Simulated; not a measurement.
Set up this calculation, as the native input.

```
Task                                : band structure
Functional                          : PBE
Potentials or basis                 : built-in PAW
Cutoff                              : 420 eV (not typed: the program's choice for these potentials)
k mesh                              : 9 × 9 × 1
Occupations                         : fermi-dirac, width 0.05 eV
Spin                                : spin-orbit coupling, no magnetisation
Boundary along the surface normal   : dipole_correction
Path                                : [["M", "G", "X", "M"]]
Points for each segment of the path : 10
Miller                              : [0, 0, 1]
Bulk formula                        : NbRh
```

Slab: Nb3Rh4, a slab with vacuum.

```
Rh Nb
1.0
     2.84200    0.00000    0.00000
     0.00000    2.84200    0.00000
     0.00000    0.00000   26.42700
Rh Nb
4 3
Direct
  0.50000 0.50000 0.28380
  0.50000 0.50000 0.42793
  0.50000 0.50000 0.57207
  0.50000 0.50000 0.71620
  0.00000 0.00000 0.35587
  0.00000 0.00000 0.50000
  0.00000 0.00000 0.64413
```

The cell isn't the ideal one: the (0 0 1) slab of NbRh, cut from the database cell, not relaxed.

The input as run:

input.yaml

```yaml
crystal:
  lattice:
    - [2.842, 0.0, 0.0]
    - [0.0, 2.842, 0.0]
    - [0.0, 0.0, 26.427]
  atoms:
    - { symbol: Rh, position: [0.5, 0.5, 0.2838006584] }
    - { symbol: Nb, position: [0.0, 0.0, 0.3558671056] }
    - { symbol: Rh, position: [0.5, 0.5, 0.4279335528] }
    - { symbol: Nb, position: [0.0, 0.0, 0.5] }
    - { symbol: Rh, position: [0.5, 0.5, 0.5720664472] }
    - { symbol: Nb, position: [0.0, 0.0, 0.6441328944] }
    - { symbol: Rh, position: [0.5, 0.5, 0.7161993416] }
hamiltonian:
  xc: pbe
  pseudopotentials: { kind: paw_fr }
magnetization:
  noncollinear: true
  spin_orbit: true
kpoints:
  mp_grid: { grid: [9, 9, 1] }
  band_path:
    path: [[0.5, 0.5, 0.0], [0.0, 0.0, 0.0], [0.0, 0.5, 0.0], [0.5, 0.5, 0.0]]
    npoints: 10
scf:
  occupations: { method: fermi_dirac, width: 0.05 }
  n_extra_bands: 17
output:
  forces: true
  eigenvalues: true
  fatbands: false
efield:
  axis: 3
  dipole_correction: true
  ramp_width: 0.04
```

Potentials or basis: built-in PAW.

Run with:

```bash
$ dft run input.yaml --threads 4 --pin off --max-ram 11264MiB --backend cpu --events-out ev --progress --plain --runs-dir out
```

It gave:

```json
{
 "Largest force": "1.062 eV/Å",
 "Band gap on the k mesh": "none (metal or under the smearing width)",
 "Work function of the upper face": "4.41 eV",
 "Work function of the lower face": "4.41 eV",
 "Dipole across the slab": "0.000 e·Å"
}
```

Run time: 61 s on 4 threads of Intel(R) Xeon(R) Platinum 8488C (Sapphire Rapids) (shared host), peak memory 2.4 GiB.
